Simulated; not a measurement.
# YbP: response to a displaced atom

YbP is deformed so: atom 1 (Yb) moved by (0.017, 0.017, 0.017) Å. What stress and forces result, by LAPW, PAW and all-electron datasets made for the crystal?

Method: DFT PBE, scalar-relativistic.

## 1. The structure to begin with

It takes space group Fm-3m (No. 225, cubic). Conventional cell: a = 5.551 Å, b = 5.551 Å, c = 5.551 Å, α = 90.00°, β = 90.00°, γ = 90.00°. Yb (site symmetry m-3m) has 6 P at 2.78 Å as nearest neighbours. P (site symmetry m-3m) is surrounded by 6 Yb at 2.78 Å.

Structure file:

```
Yb P
1.0
     0.00000    2.77575    2.77575
     2.77575    0.00000    2.77575
     2.77575    2.77575    0.00000
Yb P
1 1
Cartesian
  2.7757 2.7757 2.7757
  0.0000 0.0000 0.0000
```

Atoms are numbered in the order of the input: Yb1, P2.

## 2. The deformed structure

Space group Fm-3m before, R3m after.

## 3. Full-potential LAPW

input.yaml

```yaml
crystal:
  lattice:
    - [0.0, 2.77575, 2.77575]
    - [2.77575, 0.0, 2.77575]
    - [2.77575, 2.77575, 0.0]
  atoms:
    - { symbol: Yb, position: [0.5031200576, 0.5031200576, 0.5031200576] }
    - { symbol: P, position: [0.0, 0.0, 0.0] }
kpoints:
  mp_grid: { grid: [13, 13, 13] }
scf:
  occupations: { method: fermi_dirac, width: 0.03 }
hamiltonian:
  xc: pbe
  pseudopotentials: { kind: all_electron, lapw: { basis_error: 0.00025 } }
output:
  forces: true
  stress: true
  eigenvalues: true
```

Output:

```text
LAPW: plane waves up to 8.636 Å⁻¹, error target 2.5e-4 eV per atom; small_component_spin mean_spin; P in spheres of 1.124 Å, 13 of its electrons in bands, Dirac shells []; Yb in spheres of 1.635 Å, 34 of its electrons in bands, Dirac shells []
Engine: dft
Pseudopotentials: kind: all_electron
Pseudopotential: Yb, LAPW, valence charge 34, Koelling and Harmon's equation, gaussian nucleus
Pseudopotential: P, LAPW, valence charge 13, Koelling and Harmon's equation, gaussian nucleus
Functional definition: PBE
  parameter kappa = 0.804
  parameter beta = 0.06672455060314922
  exchange = pbe_x(kappa = kappa, mu = beta*pi^2/3)
  correlation = pbe_c(beta = beta)
Crystal: 2 atoms, lattice volume = 42.773 Å³
Basis set: ecut = 284.1306941468156 eV, 459 PW (Γ), exchange–correlation at level 2
Bands: 29, of which v1, the nominal top of the filled ones, is band 24 counted from 1 (23 counted from 0)
Symmetry: 6 space group operations
Space group: R3m (ITA 160), of the structure as read, at distance tolerance 3.5e-5 Å
k-points: 231 of 2197 (time reversal used)
Non-local potential: Yb, projectors of the file, none
Non-local potential: P, projectors of the file, none
Initial density: superposition of atomic densities (chi_scale 0.1, normalization cell)
Initial wavefunctions: plane waves of lowest kinetic energy (no species holds an atomic orbital)
Functional: x = pbe(κ = 0.804, μ = 0.2195149727645171), c = pbe(β = 0.06672455060314922)
iter 1 solved again at ethr=1.72e-2 eV; its pass at ethr=1.00e-1 eV (dr2=8.07e0 eV) is discarded
SCF iter   1: F=—  HF=-391860.743036 eV  |F-HF|=—  |Δ(HF+E_count)|=         —  Δρ=1.01e-1  dr2=8.08e0  ethr=1.72e-2  ⟨swp⟩=2.0  Hψ=42037  notcnv=0
preconditioner: auto → Kerker (q_TF=auto, 2.771 Å⁻¹)  [metal: Δε(μ)=0.006 eV  Ē_g=10.020 eV  σ=0.030 eV  W_gap=0.05  n_scr=14 (ndim 8)  ℏωp=29.5 eV  f_vac=0.000  D(μ)=22.67/eV (n_scr^D=644)]
SCF iter   2: F=—  HF=-391924.352749 eV  |F-HF|=—  |Δ(HF+E_count)|=    6.36e1  Δρ=9.42e-2  dr2=6.50e0  ethr=1.72e-2  ⟨swp⟩=3.0  Hψ=21132  notcnv=0
SCF iter   3: F=—  HF=-391877.781073 eV  |F-HF|=—  |Δ(HF+E_count)|=    4.66e1  Δρ=4.57e-2  dr2=1.37e0  ethr=1.38e-2  ⟨swp⟩=2.0  Hψ=18712  notcnv=0
SCF iter   4: F=—  HF=-391855.073268 eV  |F-HF|=—  |Δ(HF+E_count)|=    2.27e1  Δρ=2.30e-2  dr2=4.74e-1  ethr=2.92e-3  ⟨swp⟩=3.0  Hψ=22576  notcnv=0
SCF iter   5: F=—  HF=-391855.185511 eV  |F-HF|=—  |Δ(HF+E_count)|=         —  Δρ=1.95e-2  dr2=2.30e-1  ethr=1.01e-3  ⟨swp⟩=2.0  Hψ=19849  notcnv=0
the basis was enlarged: its passes take 5.9 MiB over the memory plan, 1 of 1 planned eigensolver slots
SCF iter   6: F=—  HF=-391854.561680 eV  |F-HF|=—  |Δ(HF+E_count)|=   6.24e-1  Δρ=7.90e-3  dr2=3.93e-2  ethr=4.89e-4  ⟨swp⟩=2.0  Hψ=19795  notcnv=0
SCF iter   7: F=—  HF=-391854.799310 eV  |F-HF|=—  |Δ(HF+E_count)|=   2.38e-1  Δρ=2.59e-2  dr2=5.79e-1  ethr=8.36e-5  ⟨swp⟩=3.0  Hψ=21385  notcnv=0  recentre
SCF iter   8: F=—  HF=-391854.881981 eV  |F-HF|=—  |Δ(HF+E_count)|=   8.27e-2  Δρ=2.66e-2  dr2=5.99e-1  ethr=8.36e-5  ⟨swp⟩=2.0  Hψ=18589  notcnv=0
iter 9 solved again at ethr=8.23e-6 eV; its pass at ethr=8.36e-5 eV (dr2=3.87e-3 eV) is discarded
SCF iter   9: F=—  HF=-391854.518543 eV  |F-HF|=—  |Δ(HF+E_count)|=   3.63e-1  Δρ=2.72e-3  dr2=3.87e-3  ethr=8.23e-6  ⟨swp⟩=2.0  Hψ=34605  notcnv=0
SCF iter  10: F=—  HF=-391854.527003 eV  |F-HF|=—  |Δ(HF+E_count)|=   8.46e-3  Δρ=4.87e-3  dr2=1.92e-2  ethr=8.23e-6  ⟨swp⟩=3.0  Hψ=21010  notcnv=0  recentre
SCF iter  11: F=—  HF=-391854.509150 eV  |F-HF|=—  |Δ(HF+E_count)|=   1.79e-2  Δρ=1.60e-3  dr2=2.07e-3  ethr=8.23e-6  ⟨swp⟩=2.0  Hψ=19576  notcnv=0
SCF iter  12: F=—  HF=-391854.506983 eV  |F-HF|=—  |Δ(HF+E_count)|=   2.17e-3  Δρ=7.06e-4  dr2=3.82e-4  ethr=4.41e-6  ⟨swp⟩=2.0  Hψ=19570  notcnv=0
SCF iter  13: F=—  HF=-391854.506752 eV  |F-HF|=—  |Δ(HF+E_count)|=   2.30e-4  Δρ=7.56e-5  dr2=2.19e-6  ethr=8.13e-7  ⟨swp⟩=2.0  Hψ=19570  notcnv=0
SCF iter  14: F=—  HF=-391854.506753 eV  |F-HF|=—  |Δ(HF+E_count)|=   4.23e-7  Δρ=2.75e-5  dr2=3.28e-7  ethr=4.65e-9  ⟨swp⟩=2.6  Hψ=19813  notcnv=0
SCF iter  15: F=—  HF=-391854.506752 eV  |F-HF|=—  |Δ(HF+E_count)|=   2.12e-7  Δρ=2.16e-5  dr2=2.97e-7  ethr=6.97e-10  ⟨swp⟩=2.9  Hψ=19893  notcnv=0
SCF iter  16: F=-391854.506752 eV  HF=-391854.506752 eV  |F-HF|=9.78e-8  |Δ(HF+E_count)|=   7.68e-8  Δρ=8.37e-6  dr2=3.56e-8  ethr=6.33e-10  ⟨swp⟩=2.0  Hψ=19570  notcnv=0
SCF 1 converged in 16 iterations: F = -391854.506752 eV  dr2 = 3.56e-8
SCF converged after 16 iterations
Free energy (F): -391854.506752 eV
Harris-Foulkes:  -391854.506752 eV  (|F-HF|=9.78e-8)
Internal energy: -391854.496843 eV  (E = F + TS)
E sigma→0 (E₀):  -391854.501798 eV
Entropy (-TS):   -0.009909 eV (-4.955 meV/atom)
Fermi energy:    12.863046 eV
--- Per-component energies (eV) ---
  E_band       = -2460.419322
  E_kinetic    = 432356.523087
  E_xc         = -8634.109606
  E_electrostatic = -815576.910324  (all electrons and nuclei)
  E_smearing   = -0.009909  (= −TS)
  E_closure    = 0.000000  (closes the sum)
  E_atoms      = -391845.068474  (free atoms, spherical and without spin; not in F)
  Σ components = -391854.506752   (vs F -391854.506752, Δ=0.00e0)
  Basis errors (estimates in eV, not in F): energy 5.5e-5 per atom: plane waves 4.3e-5 (2.5e-5 summed), levels above the bands 1.5e-77, relativity 1.5e-8, radial functions 1.2e-5, core shells 1.8e-7; eigenvalues (radial functions only) 4.3e-7; not estimated: angular momenta, meshes, grids; target (lapw.basis_error) 2.5e-4; muffin-tin radii P 1.124 Å, Yb 1.635 Å
--- Forces (eV/Å), atoms counted from 1 ---
  atom   1  Yb    -0.10404701    -0.10404701    -0.10404701
  atom   2  P      0.10404505     0.10404505     0.10404505
  max |Σ_I F_I| component: 1.96e-6 eV/Å
--- Stress (GPa, compression-positive) ---
        2.416119      -0.011630      -0.011630
       -0.011630       2.416119      -0.011630
       -0.011630      -0.011630       2.416119
  P = ⅓ Tr σ = 2.4161 GPa (24.161 kbar)
--- Band table (eV; the first three rows and the last of 231) ---
  k-point 0: bands = ["-162.6825", "-162.6825", "-162.5960", "-162.5960", "-162.5958", "-153.8798", "-104.3516", "-104.3515", "-104.3515", "-38.0523", "-10.1736", "-10.1736", "-10.1735", "2.5322", "12.0850", "12.0850", "12.0851", "12.4966", "12.5431", "12.5434", "12.5434", "14.3197", "14.3231", "14.3231", "15.7046", "15.7046", "15.7154", "16.6348", "16.6348"]
  k-point 1: bands = ["-162.6825", "-162.6825", "-162.5960", "-162.5960", "-162.5958", "-153.8798", "-104.3516", "-104.3515", "-104.3515", "-38.0518", "-10.1885", "-10.1751", "-10.1749", "2.6156", "12.0118", "12.0745", "12.0749", "12.4977", "12.5374", "12.5376", "12.5435", "13.8000", "14.0101", "14.0184", "15.8614", "15.8667", "15.9275", "17.0321", "17.0354"]
  k-point 2: bands = ["-162.6825", "-162.6825", "-162.5960", "-162.5960", "-162.5958", "-153.8798", "-104.3516", "-104.3515", "-104.3515", "-38.0506", "-10.2294", "-10.1790", "-10.1789", "2.8564", "11.6837", "12.0379", "12.0383", "12.4996", "12.5227", "12.5229", "12.5440", "13.0553", "13.4578", "13.4620", "16.1315", "16.2288", "16.2342", "17.9557", "17.9594"]
  k-point 230: bands = ["-162.6825", "-162.6825", "-162.5960", "-162.5960", "-162.5958", "-153.8798", "-104.3516", "-104.3515", "-104.3515", "-38.0444", "-10.4170", "-10.2080", "-10.2004", "4.4314", "8.8766", "11.5002", "11.5587", "12.4314", "12.4513", "12.4542", "12.4850", "12.4893", "12.5531", "12.5707", "17.7498", "18.7642", "19.0175", "19.4591", "21.1497"]
```

It took 3 min on 1 thread, shared host.

Read from it: pressure 2.42 GPa; no gap; largest force 0.180 eV/Å.

## 4. PAW with frozen cores

Changes to input.yaml since step 3:

```diff
@@ -14,3 +14,3 @@
   xc: pbe
-  pseudopotentials: { kind: all_electron, lapw: { basis_error: 0.00025 } }
+  pseudopotentials: { kind: paw }
 output:
@@ -19 +19,2 @@
   eigenvalues: true
+  efg: { contact_densities: true }
```

Output:

```text
Yb: output.efg is read without spin–orbit coupling, which moves field gradients at and beside such atoms by some per cent and up to a factor of two; PAW files take it under magnetization.noncollinear and magnetization.spin_orbit
Engine: dft
Pseudopotentials: kind: paw
Pseudopotential: Yb, paw, valence charge 24, recommended cutoff 420 eV (normal)
Pseudopotential: P, paw, valence charge 5, recommended cutoff 420 eV (normal)
Functional definition: PBE
  parameter kappa = 0.804
  parameter beta = 0.06672455060314922
  exchange = pbe_x(kappa = kappa, mu = beta*pi^2/3)
  correlation = pbe_c(beta = beta)
Crystal: 2 atoms, lattice volume = 42.773 Å³
Basis set: ecut = 420 eV, 869 PW (Γ), exchange–correlation on 54×54×54 points (8 copies of the dense FFT grid, shifted against one another)
Bands: 19, of which v1, the nominal top of the filled ones, is band 15 counted from 1 (14 counted from 0)
Symmetry: 6 space group operations
Space group: R3m (ITA 160), of the structure as read, at distance tolerance 3.5e-5 Å
k-points: 231 of 2197 (time reversal used)
Non-local potential: Yb, projectors of the file, l = 0: 3, l = 1: 2, l = 2: 2, l = 3: 3
Non-local potential: P, projectors of the file, l = 0: 2, l = 1: 2, l = 2: 2
PAW form: soft (Blöchl's): semilocal exchange-correlation on the pseudo side does not see the compensation charge
PAW one-centre angular grid: Yb, 590 points (default); XC on 64 Gauss nodes
PAW one-centre angular grid: P, 110 points (default); XC on 64 Gauss nodes
Initial density: superposition of atomic densities (neutral atoms: chi_scale 0, normalization atom), corrected by the library's trained network
Initial wavefunctions: pseudopotential atomic-orbital guess
Functional: x = pbe(κ = 0.804, μ = 0.2195149727645171), c = pbe(β = 0.06672455060314922)
SCF iter   1: F=—  HF=-14553.082641 eV  |F-HF|=—  |Δ(HF+E_count)|=         —  Δρ=6.76e-3  dr2=1.89e-2  ethr=1.77e-3  ⟨swp⟩=5.7  Hψ=22302  notcnv=0
preconditioner: auto → Kerker (q_TF=auto, 2.557 Å⁻¹)  [metal: Δε(μ)=0.018 eV  Ē_g=10.999 eV  σ=0.030 eV  W_gap=0.15  n_scr=14 (ndim 8)  ℏωp=29.5 eV  f_vac=0.000  D(μ)=3.21/eV (n_scr^D=26)]
SCF iter   2: F=—  HF=-14553.078886 eV  |F-HF|=—  |Δ(HF+E_count)|=   3.76e-3  Δρ=3.69e-3  dr2=5.99e-3  ethr=6.50e-5  ⟨swp⟩=2.1  Hψ=10295  notcnv=0  defer=1
SCF iter   3: F=—  HF=-14553.078197 eV  |F-HF|=—  |Δ(HF+E_count)|=   6.89e-4  Δρ=7.23e-4  dr2=1.57e-4  ethr=2.06e-5  ⟨swp⟩=2.3  Hψ=6127  notcnv=0  defer=1
SCF iter   4: F=—  HF=-14553.078161 eV  |F-HF|=—  |Δ(HF+E_count)|=   3.60e-5  Δρ=2.06e-4  dr2=1.75e-5  ethr=5.41e-7  ⟨swp⟩=2.1  Hψ=6943  notcnv=0  defer=1
SCF iter   5: F=—  HF=-14553.078142 eV  |F-HF|=—  |Δ(HF+E_count)|=   1.95e-5  Δρ=1.07e-4  dr2=5.99e-6  ethr=6.02e-8  ⟨swp⟩=2.3  Hψ=8541  notcnv=0  defer=1
SCF iter   6: F=—  HF=-14553.078142 eV  |F-HF|=—  |Δ(HF+E_count)|=   2.52e-7  Δρ=3.28e-5  dr2=4.61e-7  ethr=2.06e-8  ⟨swp⟩=1.0  Hψ=4399  notcnv=0  defer=1
SCF iter   7: F=—  HF=-14553.078141 eV  |F-HF|=—  |Δ(HF+E_count)|=   3.14e-7  Δρ=9.81e-6  dr2=1.95e-8  ethr=3.45e-10  ⟨swp⟩=7.5  Hψ=25624  notcnv=0
SCF iter   8: F=—  HF=-14553.078141 eV  |F-HF|=—  |Δ(HF+E_count)|=   9.94e-8  Δρ=6.47e-6  dr2=6.46e-9  ethr=6.73e-11  ⟨swp⟩=5.8  Hψ=20032  notcnv=0
SCF iter   9: F=-14553.078141 eV  HF=-14553.078141 eV  |F-HF|=4.49e-9  |Δ(HF+E_count)|=   2.10e-8  Δρ=2.05e-6  dr2=1.14e-9  ethr=2.23e-11  ⟨swp⟩=5.4  Hψ=19165  notcnv=0
SCF 1 converged in 9 iterations: F = -14553.078141 eV  dr2 = 1.14e-9
SCF converged after 9 iterations
Free energy (F): -14553.078141 eV
Harris-Foulkes:  -14553.078141 eV  (|F-HF|=4.49e-9)
Internal energy: -14553.068229 eV  (E = F + TS)
E sigma→0 (E₀):  -14553.073185 eV
Entropy (-TS):   -0.009912 eV (-4.956 meV/atom)
Fermi energy:    11.406473 eV
--- Per-component energies (eV) ---
  E_band       = 57.594714
  E_kinetic    = 436.053967
  E_local      = -6194.460775  (includes V_loc(G=0)·N_el)
  E_nonlocal   = 560.243459
  E_hartree    = 2698.405900
  E_xc         = -230.690731
  E_vxc        = -271.866510  (∫ρ·V_xc dr)
  E_paw        = -7909.854833  (= ΣΔE_a)
  E_vpaw       = 130.815321  (= ΣTr[D̂ρ^β])
  E_aug_tail   = 0.000006  (compensation charges beyond the density's cutoff)
  E_ewald      = -3912.765222
  E_smearing   = -0.009912  (= −TS)
  E_closure    = -0.000000  (closes the sum)
  Σ components = -14553.078141   (vs F -14553.078141, Δ=0.00e0)
--- Forces (eV/Å), atoms counted from 1 ---
  atom   1  Yb    -0.10404196    -0.10404196    -0.10404196
  atom   2  P      0.10404108     0.10404108     0.10404108
  max |Σ_I F_I| component: 8.77e-7 eV/Å
--- Stress (GPa, compression-positive) ---
        2.419128      -0.011628      -0.011628
       -0.011628       2.419128      -0.011628
       -0.011628      -0.011628       2.419128
  P = ⅓ Tr σ = 2.4191 GPa (24.191 kbar)
--- PAW observables at the nuclei: V_zz in 10²¹ V/m², potentials from the cell's mean, atoms counted from 1 ---
  atom   1  Yb V_zz =    +0.030264   η = 0.0000   by run symmetry: allowed
            electrostatic potential = -13559.726119 V   contact ρ = 6429020.102917 e/Å³
  atom   2  P  V_zz =    +0.009588   η = 0.0000   by run symmetry: allowed
            electrostatic potential = -1500.025529 V   contact ρ = 16020.447529 e/Å³
--- Band table (eV; the first three rows and the last of 231) ---
  k-point 0: bands = ["-39.4986", "-11.6213", "-11.6213", "-11.6211", "1.0753", "10.6283", "10.6283", "10.6284", "11.0425", "11.0873", "11.0875", "11.0875", "12.8641", "12.8676", "12.8676", "14.2472", "14.2472", "14.2580", "15.1771"]
  k-point 1: bands = ["-39.4982", "-11.6361", "-11.6227", "-11.6226", "1.1587", "10.5552", "10.6178", "10.6182", "11.0435", "11.0816", "11.0818", "11.0877", "12.3440", "12.5541", "12.5624", "14.4041", "14.4093", "14.4704", "15.5747"]
  k-point 2: bands = ["-39.4970", "-11.6770", "-11.6266", "-11.6265", "1.3997", "10.2275", "10.5812", "10.5816", "11.0454", "11.0669", "11.0671", "11.0882", "11.5987", "12.0012", "12.0054", "14.6749", "14.7715", "14.7769", "16.4987"]
  k-point 230: bands = ["-39.4908", "-11.8647", "-11.6556", "-11.6480", "2.9761", "7.4191", "10.0429", "10.1014", "10.9746", "10.9948", "10.9976", "11.0287", "11.0330", "11.0972", "11.1163", "16.2936", "17.3069", "17.5605", "18.0022"]
```

Run time: 22 s. Hardware: 1 thread, shared host.

Read from it: pressure 2.42 GPa; no gap; largest force 0.180 eV/Å; Vzz Yb1 0.03 (η = 0.00), P2 0.01 (η = 0.00) (10²¹ V/m²).

(Part 1 of 2 ends here.)
